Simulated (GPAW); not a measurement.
Crystal: Mg3GaO4.

```
CELL_PARAMETERS angstrom
4.36349 0.00000 0.00000
0.00000 4.36349 0.00000
0.00000 0.00000 4.36349
ATOMIC_POSITIONS crystal
Ga 0.00000 0.00000 0.00000
Mg 0.50000 0.50000 0.00000
Mg 0.50000 0.00000 0.50000
Mg 0.00000 0.50000 0.50000
O 0.00000 0.50000 0.00000
O 0.00000 0.00000 0.50000
O 0.50000 0.50000 0.50000
O 0.50000 0.00000 0.00000
```

The cell comes from a database or a generator and needn't be the stable form of this composition.

- Program: GPAW 26.7.0
- Task: relaxation of cell and atoms
- Functional: PBEsol
- Dispersion: D3(BJ)+ATM
- Potentials or basis: PAW data sets generated in the run's folder for this functional
- Cutoff: 800 eV
- Basis: pw
- k mesh: 5 × 5 × 5
- Occupations: fermi-dirac, width 0.05 eV
- Spin: no spin polarisation

At the start: pressure -7.0 GPa; volume 10.39 Å³/atom.

Task: Where does the relaxation end?

Result: Over 4 steps the energy falls by 10.4 meV/atom and the volume is 9.91 Å³/atom (-4.5 %); space group Pm-3m (No. 221, to 0.05 Å).

The path:
| step | energy change (eV) | largest force (eV/Å) | pressure (GPa) | volume (Å³) |
| --- | --- | --- | --- | --- |
| 1 | 0.0000 | 0.0000 | -7.02 | 83.08 |
| 2 | -0.0084 | 0.0000 | -6.69 | 82.88 |
| 3 | -0.0828 | 0.0000 | 0.45 | 79.09 |
| 4 | -0.0830 | 0.0000 | -0.02 | 79.31 |

Final structure:
```yaml
crystal:
  lattice:
    - [4.29647, 0.00000, 0.00000]
    - [0.00000, 4.29647, 0.00000]
    - [0.00000, 0.00000, 4.29647]
  atoms:
    - { symbol: Ga, position: [0.00000, 0.00000, 0.00000] }
    - { symbol: Mg, position: [0.50000, 0.50000, 0.00000] }
    - { symbol: Mg, position: [0.50000, 0.00000, 0.50000] }
    - { symbol: Mg, position: [0.00000, 0.50000, 0.50000] }
    - { symbol: O, position: [0.00000, 0.50000, 0.00000] }
    - { symbol: O, position: [0.00000, 0.00000, 0.50000] }
    - { symbol: O, position: [0.50000, 0.50000, 0.50000] }
    - { symbol: O, position: [0.50000, 0.00000, 0.00000] }
```

Caveat: the data sets keep Ga 3d, Li 1s and Be 1s frozen, and some such compounds lay over 1.5 % in volume off other programs; the real-space grid changes only in steps as the cell moves; an odd number of electrons without spin polarisation forces a metal; a magnetic or distorted state may lie lower; pairwise dispersion overbinds metals, which lowers pressure and volume.

Cost: the GPAW run behind this (8 atoms in its input) needed 2.1 min (wall time) on one thread of Arm Neoverse V2. The host was shared with other jobs.
